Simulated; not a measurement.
# HSBr (triplet): one geometry, many settings at distance Br1–H2 along a hydrogen transfer = 1.650 Å

What do other methods and options give for HSBr (triplet) at this geometry, and how long do they take?

Computed with an electronic-structure code, Gaussian basis. Level: the settings change from run to run.

7 further runs of the same task are left out: 4 that didn't finish, 3 set aside as unsound or not needed.

### Step 1. What is computed

The geometry derives from fragments relaxed apart (PBE0/def2-TZVP) and kept rigid, so it is no stationary point. A hydrogen atom is moved between rigid fragments. No spin-orbit coupling is included. The filled d shell of Br may be among the frozen orbitals whatever the setting's name suggests; the logs give the count.

3 atoms, charge 0, spin multiplicity 3.

Atoms are counted from 1 here; the program's logs count them from 0.

Bond lengths: Br1–H2 1.650 Å.

### Step 2. CCSD(T) on UHF/cc-pVDZ

File in.yaml:

```yaml
crystal:
  periodic: [false, false, false]
  atoms:
    - {symbol: Br, position_ang: [0.000000, 0.000000, -1.750667]}
    - {symbol: H, position_ang: [0.000000, 0.000000, -0.100667]}
    - {symbol: S, position_ang: [0.000000, 0.000000, 1.851333]}
basis:
  gaussian: {orbitals: cc-pVDZ}
magnetization: {spin_polarized: true, initial_magnetization: 2}
correlation: {method: ccsd_t, electrons: outside_noble_gas}
scf: {lower_state_search: off}
```

On the command line:

```bash
dft run in.yaml --threads 1 --pin off --events-out ev --progress --plain --max-ram 2393MiB
```

Log (excerpt; [...] marks lines left out):

```text
Functional definition: HF
  name "HF"
  cite "Fock, Z. Phys. 61, 126 (1930) doi:10.1007/BF01340294"
  parent pbe
[...]
553 factors; integrals over basis functions are off by at most 1.8e-3 eV
[...]
mean field -80829.90552164 eV, -2970.4442394424 hartree, gradient 7.7e-6 eV, S^2 2.012713; 0 other end points of the search recorded, 0 dependent functions left out
19 core orbitals not correlated: weight in the atoms' cores, before any rotation towards them, 1.000 or more for the frozen orbitals, at most 0.000 for the correlated occupied ones
reference -80829.90552164 eV, -2970.4442394424 hartree; 8, 6 occupied and 23, 25 virtual orbitals, 553 factors
second order -5.91819110 eV of doubles, -0.00000000 eV of singles
cycle   1  -6.58543912 eV  change   -6.7e-1 eV  update   5.6e-2
[...]
cycle  11  -6.80088855 eV  change    4.3e-8 eV  update   1.2e-5
perturbative correction -0.11903815 eV, -0.0043745714 hartree
Total energy: -80836.82544834 eV, -2970.6985420582 hartree
Checks for a lower state left out: stability, starts, cluster_reference, orbital_swaps, neighbouring_geometries, increment
```

Wall time 1.1 s (1 thread of Intel Xeon Platinum 8488C, shared host).

From the report: ⟨S²⟩ of the determinant 2.013 (pure triplet: 2.00); correlation -6.9199 eV; T1 0.010; largest double amplitude 0.06.

### Step 3. CCSD on ROHF/cc-pVDZ

File in.yaml:

```yaml
crystal:
  periodic: [false, false, false]
  atoms:
    - {symbol: Br, position_ang: [0.000000, 0.000000, -1.750667]}
    - {symbol: H, position_ang: [0.000000, 0.000000, -0.100667]}
    - {symbol: S, position_ang: [0.000000, 0.000000, 1.851333]}
basis:
  gaussian: {orbitals: cc-pVDZ}
magnetization: {spin_polarized: false, initial_magnetization: 2}
hamiltonian: {pseudopotentials: {relativity: none}}
correlation: {method: ccsd, electrons: outside_noble_gas, diis_vectors: 2}
scf: {omitted_lower_state_checks: [cluster_reference]}
output: {forces: true}
```

Launched as before.

Log (excerpt; [...] marks lines left out):

```text
Functional definition: HF
  name "HF"
  cite "Fock, Z. Phys. 61, 126 (1930) doi:10.1007/BF01340294"
  parent pbe
[...]
553 factors; integrals over basis functions are off by at most 1.8e-3 eV
[...]
mean field -80829.77205042 eV, -2970.4393344656 hartree, gradient 1.8e-6 eV, S^2 2.000000; 9 other end points of the search recorded, 0 dependent functions left out
19 core orbitals not correlated: weight in the atoms' cores, before any rotation towards them, 1.000 or more for the frozen orbitals, at most 0.000 for the correlated occupied ones
reference -80829.77205042 eV, -2970.4393344656 hartree; 8, 6 occupied and 23, 25 virtual orbitals, 553 factors
second order -5.98485011 eV of doubles, -0.08650211 eV of singles
cycle   1  -6.73292947 eV  change   -6.6e-1 eV  update   5.4e-2
[...]
cycle  20  -6.93091959 eV  change   -2.8e-8 eV  update   1.2e-7
[...]
Total energy: -80836.70297001 eV, -2970.6940410628 hartree
Atom 0 at     0.000000     0.000000    -1.750667 Å, force     0.000000     0.000000     2.371751 eV/Å
Atom 1 at     0.000000     0.000000    -0.100667 Å, force    -0.000000    -0.000000    -2.847155 eV/Å
Atom 2 at     0.000000     0.000000     1.851333 Å, force    -0.000000     0.000000     0.475404 eV/Å
Dipole moment:     0.000000    -0.000000     0.748942 e Å
Checks for a lower state left out: cluster_reference
```

Run time: 6 s. Hardware: 1 thread of Intel Xeon Platinum 8488C, shared host.

From the report: correlation -6.9309 eV; T1 0.014; largest double amplitude 0.06.

### Step 4. CCSD on UHF/cc-pVDZ

File in.yaml:

```yaml
crystal:
  periodic: [false, false, false]
  atoms:
    - {symbol: Br, position_ang: [0.000000, 0.000000, -1.750667]}
    - {symbol: H, position_ang: [0.000000, 0.000000, -0.100667]}
    - {symbol: S, position_ang: [0.000000, 0.000000, 1.851333]}
basis:
  gaussian: {orbitals: cc-pVDZ}
magnetization: {spin_polarized: true, initial_magnetization: 2}
hamiltonian: {pseudopotentials: {relativity: none}}
correlation: {method: ccsd, electrons: outside_noble_gas}
```

Launched as before.

Log (excerpt; [...] marks lines left out):

```text
Functional definition: HF
  name "HF"
  cite "Fock, Z. Phys. 61, 126 (1930) doi:10.1007/BF01340294"
  parent pbe
[...]
553 factors; integrals over basis functions are off by at most 1.8e-3 eV
[...]
mean field -80829.90552164 eV, -2970.4442394424 hartree, gradient 7.7e-6 eV, S^2 2.012713; 11 other end points of the search recorded, 0 dependent functions left out
determinant -80829.90552164 eV, -2970.4442394424 hartree, with singles and doubles -80836.70629127 eV, -2970.6941631168 hartree
determinant -80829.67760725 eV, -2970.4358637430 hartree, with singles and doubles -80836.53547391 eV, -2970.6878856943 hartree
determinant -80827.40729315 eV, -2970.3524312388 hartree, with singles and doubles -80834.26595151 eV, -2970.6044822847 hartree
determinant -80827.36845456 eV, -2970.3510039471 hartree, with singles and doubles -80834.24596184 eV, -2970.6037476778 hartree
determinant -80827.13045368 eV, -2970.3422575760 hartree, with singles and doubles -80834.68536054 eV, -2970.6198952822 hartree
determinant -80829.90552164 eV, -2970.4442394424 hartree, with singles and doubles -80836.70641682 eV, -2970.6941677304 hartree
determinant -80829.67760725 eV, -2970.4358637430 hartree, with singles and doubles -80836.53551791 eV, -2970.6878873116 hartree
19 core orbitals not correlated: weight in the atoms' cores, before any rotation towards them, 1.000 or more for the frozen orbitals, at most 0.000 for the correlated occupied ones
reference -80829.90552164 eV, -2970.4442394424 hartree; 8, 6 occupied and 23, 25 virtual orbitals, 553 factors
second order -5.91819110 eV of doubles, -0.00000000 eV of singles
cycle   1  -6.80088896 eV  change    6.2e-6 eV  update   3.3e-6
Total energy: -80836.70641060 eV, -2970.6941675019 hartree
```

Run time: 13 s. Hardware: 1 thread of Intel Xeon Platinum 8488C, shared host.

From the report: ⟨S²⟩ of the determinant 2.013 (pure triplet: 2.00); correlation -6.8009 eV; T1 0.010; largest double amplitude 0.06.

### Step 5. BCCD(T) on ROHF/6-31G*

File in.yaml:

```yaml
crystal:
  periodic: [false, false, false]
  atoms:
    - {symbol: Br, position_ang: [0.000000, 0.000000, -1.750667]}
    - {symbol: H, position_ang: [0.000000, 0.000000, -0.100667]}
    - {symbol: S, position_ang: [0.000000, 0.000000, 1.851333]}
basis:
  gaussian: {orbitals: "6-31G*"}
magnetization: {spin_polarized: false, initial_magnetization: 2}
correlation: {method: bccd_t, electrons: outside_noble_gas}
accuracy: high
output: {forces: true}
```

Same command.

Log (excerpt; [...] marks lines left out):

```text
Functional definition: HF
  name "HF"
  cite "Fock, Z. Phys. 61, 126 (1930) doi:10.1007/BF01340294"
  parent pbe
[...]
849 factors; integrals over basis functions are off by at most 7.6e-9 eV
[...]
mean field -80821.41011379 eV, -2970.1320389625 hartree, gradient 1.7e-8 eV, S^2 2.000000; 14 other end points of the search recorded, 0 dependent functions left out
[...]
determinant -80821.41011379 eV, -2970.1320389625 hartree, with singles and doubles -80827.96130790 eV, -2970.3727909055 hartree
determinant -80821.15935449 eV, -2970.1228237279 hartree, with singles and doubles -80827.80592135 eV, -2970.3670805552 hartree
determinant -80818.84205096 eV, -2970.0376643942 hartree, with singles and doubles -80825.48042619 eV, -2970.2816201841 hartree
determinant -80818.82089837 eV, -2970.0368870508 hartree, with singles and doubles -80826.22352772 eV, -2970.3089286616 hartree
[...]
19 core orbitals not correlated: weight in the atoms' cores, before any rotation towards them, 1.000 or more for the frozen orbitals, at most 0.000 for the correlated occupied ones
reference -80821.41011379 eV, -2970.1320389625 hartree; 8, 6 occupied and 29, 31 virtual orbitals, 849 factors
second order -5.62459792 eV of doubles, -0.08397745 eV of singles
cycle   1  -6.55175991 eV  change   -5.4e-4 eV  update   2.3e-3
[...]
cycle  21  -6.55045022 eV  change  -8.6e-11 eV  update  9.1e-10
perturbative correction -0.12625101 eV, -0.0046396392 hartree
[...]
Total energy: -80828.08681502 eV, -2970.3774032071 hartree
Atom 0 at     0.000000     0.000000    -1.750667 Å, force     0.000000     0.000000     2.038925 eV/Å
Atom 1 at     0.000000     0.000000    -0.100667 Å, force    -0.000000    -0.000000    -2.654453 eV/Å
Atom 2 at     0.000000     0.000000     1.851333 Å, force     0.000000     0.000000     0.615529 eV/Å
Dipole moment:    -0.000000    -0.000000     0.743633 e Å
```

It took 28 s on 1 thread of Intel Xeon Platinum 8488C, shared host; peak memory 0.3 GiB.

From the report: correlation -6.6767 eV; largest double amplitude 0.07.

### Step 6. MP2 on ROHF/STO-3G

in.yaml: that of step 5 with these lines changed.

```diff
@@ -7,6 +7,5 @@
 basis:
-  gaussian: {orbitals: "6-31G*"}
+  gaussian: {orbitals: STO-3G}
 magnetization: {spin_polarized: false, initial_magnetization: 2}
-correlation: {method: bccd_t, electrons: outside_noble_gas}
+correlation: {method: mp2, electrons: outside_noble_gas}
 accuracy: high
-output: {forces: true}
```

Launched as before.

Log (excerpt; [...] marks lines left out):

```text
Functional definition: HF
  name "HF"
  cite "Fock, Z. Phys. 61, 126 (1930) doi:10.1007/BF01340294"
  parent pbe
[...]
361 factors; integrals over basis functions are off by at most 1.6e-8 eV
[...]
mean field -79956.48105425 eV, -2938.3464822943 hartree, gradient 3.2e-9 eV, S^2 2.000000; 8 other end points of the search recorded, 0 dependent functions left out
[...]
19 core orbitals not correlated: weight in the atoms' cores, before any rotation towards them, 1.000 or more for the frozen orbitals, at most 0.000 for the correlated occupied ones
reference -79956.48105425 eV, -2938.3464822943 hartree; 8, 6 occupied and 1, 3 virtual orbitals, 361 factors
second order -0.45289913 eV of doubles, -0.01566258 eV of singles
Total energy: -79956.94961596 eV, -2938.3637016195 hartree
```

Wall time 1.8 s (1 thread of Intel Xeon Platinum 8488C, shared host).

### Step 7. CCSD on UHF/def2-SVPD

File in.yaml:

```yaml
crystal:
  periodic: [false, false, false]
  atoms:
    - {symbol: Br, position_ang: [0.000000, 0.000000, -1.750667]}
    - {symbol: H, position_ang: [0.000000, 0.000000, -0.100667]}
    - {symbol: S, position_ang: [0.000000, 0.000000, 1.851333]}
basis:
  gaussian: {orbitals: def2-SVPD}
magnetization: {spin_polarized: true, initial_magnetization: 2}
correlation: {method: ccsd, electrons: outside_noble_gas}
```

Same command.

Log (excerpt; [...] marks lines left out):

```text
Functional definition: HF
  name "HF"
  cite "Fock, Z. Phys. 61, 126 (1930) doi:10.1007/BF01340294"
  parent pbe
[...]
719 factors; integrals over basis functions are off by at most 1.1e-3 eV
[...]
mean field -80818.86436827 eV, -2970.0384845401 hartree, gradient 2.2e-6 eV, S^2 2.013690; 11 other end points of the search recorded, 0 dependent functions left out
determinant -80818.86436827 eV, -2970.0384845401 hartree, with singles and doubles -80826.24138534 eV, -2970.3095849171 hartree
determinant -80818.60931400 eV, -2970.0291114686 hartree, with singles and doubles -80826.04757139 eV, -2970.3024623860 hartree
determinant -80816.37416156 eV, -2969.9469711313 hartree, with singles and doubles -80823.84158827 eV, -2970.2213940015 hartree
determinant -80818.86436827 eV, -2970.0384845401 hartree, with singles and doubles -80826.24461829 eV, -2970.3097037257 hartree
determinant -80818.60931400 eV, -2970.0291114686 hartree, with singles and doubles -80826.05147984 eV, -2970.3026060186 hartree
19 core orbitals not correlated: weight in the atoms' cores, before any rotation towards them, 1.000 or more for the frozen orbitals, at most 0.000 for the correlated occupied ones
reference -80818.86436827 eV, -2970.0384845401 hartree; 8, 6 occupied and 49, 51 virtual orbitals, 719 factors
second order -6.47023885 eV of doubles, -0.00000000 eV of singles
cycle   1  -7.38025043 eV  change   -4.1e-7 eV  update   2.6e-6
Total energy: -80826.24461870 eV, -2970.3097037409 hartree
```

It took 30 s on 1 thread of Intel Xeon Platinum 8488C, shared host; peak memory 0.26 GiB.

From the report: ⟨S²⟩ of the determinant 2.014 (pure triplet: 2.00); correlation -7.3803 eV; T1 0.012; largest double amplitude 0.03.

### Step 8. CCSDT(Q)/6-31G

in.yaml: that of step 7 with these lines changed.

```diff
@@ -7,4 +7,6 @@
 basis:
-  gaussian: {orbitals: def2-SVPD}
+  gaussian: {orbitals: 6-31G}
 magnetization: {spin_polarized: true, initial_magnetization: 2}
-correlation: {method: ccsd, electrons: outside_noble_gas}
+hamiltonian: {xc: {name: PBE}}
+correlation: {method: ccsdt_q, electrons: outside_noble_gas, diis_vectors: 12}
+output: {forces: true}
```

The command is unchanged.

Log (excerpt; [...] marks lines left out):

```text
Functional definition: PBE
  name "PBE"
  cite "Perdew, Burke & Ernzerhof, Phys. Rev. Lett. 77, 3865 (1996) doi:10.1103/PhysRevLett.77.3865"
  parent pbe
[...]
706 factors; integrals over basis functions are off by at most 1.1e-7 eV
[...]
mean field -80869.48486536 eV, -2971.8987534963 hartree, gradient 5.9e-6 eV, S^2 2.002722; 14 other end points of the search recorded, 0 dependent functions left out
19 core orbitals not correlated: weight in the atoms' cores, before any rotation towards them, 1.000 or more for the frozen orbitals, at most 0.000 for the correlated occupied ones
reference -80818.49340012 eV, -2970.0248517122 hartree; 8, 6 occupied and 17, 19 virtual orbitals, 706 factors
second order -2.51918091 eV of doubles, -0.76009792 eV of singles
cycle   1  -2.97421026 eV  change    2.8e-1 eV  update   1.5e-1
[...]
cycle  21  -3.53562875 eV  change    2.1e-7 eV  update   9.4e-8
perturbative correction -0.00192751 eV, -0.0000708348 hartree
[...]
Total energy: -80822.03095638 eV, -2970.1548545069 hartree
Atom 0 at     0.000000     0.000000    -1.750667 Å, force     0.000000     0.000000     1.420409 eV/Å
Atom 1 at     0.000000     0.000000    -0.100667 Å, force    -0.000000     0.000000    -2.241679 eV/Å
Atom 2 at     0.000000     0.000000     1.851333 Å, force     0.000000    -0.000000     0.821270 eV/Å
Dipole moment:    -0.000000    -0.000000     0.731044 e Å
```

Wall time 88 s (1 thread of Intel Xeon Platinum 8488C, shared host); peak memory 1.1 GiB.

From the report: ⟨S²⟩ of the determinant 2.003 (pure triplet: 2.00); correlation -3.5376 eV; T1 0.074; largest double amplitude 0.09. The orbitals are Kohn-Sham ones, so correlation energy and T1 don't compare with those on Hartree-Fock orbitals.

### Step 9. CCSDT/cc-pVDZ

File in.yaml:

```yaml
crystal:
  periodic: [false, false, false]
  atoms:
    - {symbol: Br, position_ang: [0.000000, 0.000000, -1.750667]}
    - {symbol: H, position_ang: [0.000000, 0.000000, -0.100667]}
    - {symbol: S, position_ang: [0.000000, 0.000000, 1.851333]}
basis:
  gaussian: {orbitals: cc-pVDZ}
magnetization: {spin_polarized: false, initial_magnetization: 2}
hamiltonian: {xc: {name: PBE}}
correlation: {method: ccsdt, electrons: outside_noble_gas}
scf: {lower_state_search: off}
output: {forces: true}
```

The command is unchanged.

Log (excerpt; [...] marks lines left out):

```text
Functional definition: PBE
  name "PBE"
  cite "Perdew, Burke & Ernzerhof, Phys. Rev. Lett. 77, 3865 (1996) doi:10.1103/PhysRevLett.77.3865"
  parent pbe
[...]
930 factors; integrals over basis functions are off by at most 1.5e-7 eV
[...]
mean field -80879.61714818 eV, -2972.2711080220 hartree, gradient 2.5e-6 eV, S^2 2.000000; 0 other end points of the search recorded, 0 dependent functions left out
19 core orbitals not correlated: weight in the atoms' cores, before any rotation towards them, 1.000 or more for the frozen orbitals, at most 0.000 for the correlated occupied ones
reference -80828.30418313 eV, -2970.3853913377 hartree; 8, 6 occupied and 23, 25 virtual orbitals, 930 factors
second order -6.75807796 eV of doubles, -0.87383255 eV of singles
cycle   1  -7.42997370 eV  change    1.7e-1 eV  update   1.9e-1
[...]
cycle  24  -8.30887199 eV  change   -4.3e-8 eV  update   8.8e-8
[...]
Total energy: -80836.61305512 eV, -2970.6907367514 hartree
Atom 0 at     0.000000     0.000000    -1.750667 Å, force     0.000000    -0.000000     2.294737 eV/Å
Atom 1 at     0.000000     0.000000    -0.100667 Å, force    -0.000000    -0.000000    -2.731529 eV/Å
Atom 2 at     0.000000     0.000000     1.851333 Å, force     0.000000    -0.000000     0.436792 eV/Å
Dipole moment:     0.000000    -0.000000     0.753280 e Å
Checks for a lower state left out: starts, cluster_reference, orbital_swaps, neighbouring_geometries, increment
```

Run time: 87 s. Hardware: 1 thread of Intel Xeon Platinum 8488C, shared host; peak memory 1.1 GiB.

From the report: correlation -8.3089 eV; T1 0.076; largest double amplitude 0.08. The orbitals are Kohn-Sham ones, so correlation energy and T1 don't compare with those on Hartree-Fock orbitals.

### Step 10. The runs in one table


| level | correlated | functions | energy (eV) | from UCCSDT(Q) (meV) | time |
| --- | --- | --- | --- | --- | --- |
| CCSD(T) on UHF/cc-pVDZ | outside noble gas | 50 | -80836.8254 | 29.9 | 1.1 s |
| CCSD on ROHF/cc-pVDZ | outside noble gas | 50 | -80836.7030 |  | 6 s |
| CCSD on UHF/cc-pVDZ | outside noble gas | 50 | -80836.7064 |  | 13 s |
| BCCD(T) on ROHF/6-31G* | outside noble gas | 56 | -80828.0868 |  | 28 s |
| MP2 on ROHF/STO-3G | outside noble gas | 28 | -79956.9496 |  | 1.8 s |
| CCSD on UHF/def2-SVPD | outside noble gas | 76 | -80826.2446 |  | 30 s |
| CCSDT(Q)/6-31G (on PBE orbitals) | outside noble gas | 44 | -80822.0310 |  | 88 s |
| CCSDT/cc-pVDZ (on PBE orbitals) | outside noble gas | 50 | -80836.6131 | 242.3 | 87 s |

### Step 11. What came out

```
quantity                                   value
    runs                                       8
quickest           CCSD(T) on UHF/cc-pVDZ, 1.1 s
 slowest  CCSDT(Q)/6-31G (on PBE orbitals), 88 s
```

Total energies in different bases, with other cores or another treatment of relativity can't be set against each other. CCSDT(Q)/6-31G (on PBE orbitals) took 82 times as long as CCSD(T) on UHF/cc-pVDZ; the jobs differ in more than the method. Among the correlated runs with a miss given, it spans +30 to +242 meV. Cores frozen from Kohn-Sham orbitals shift the total energy.
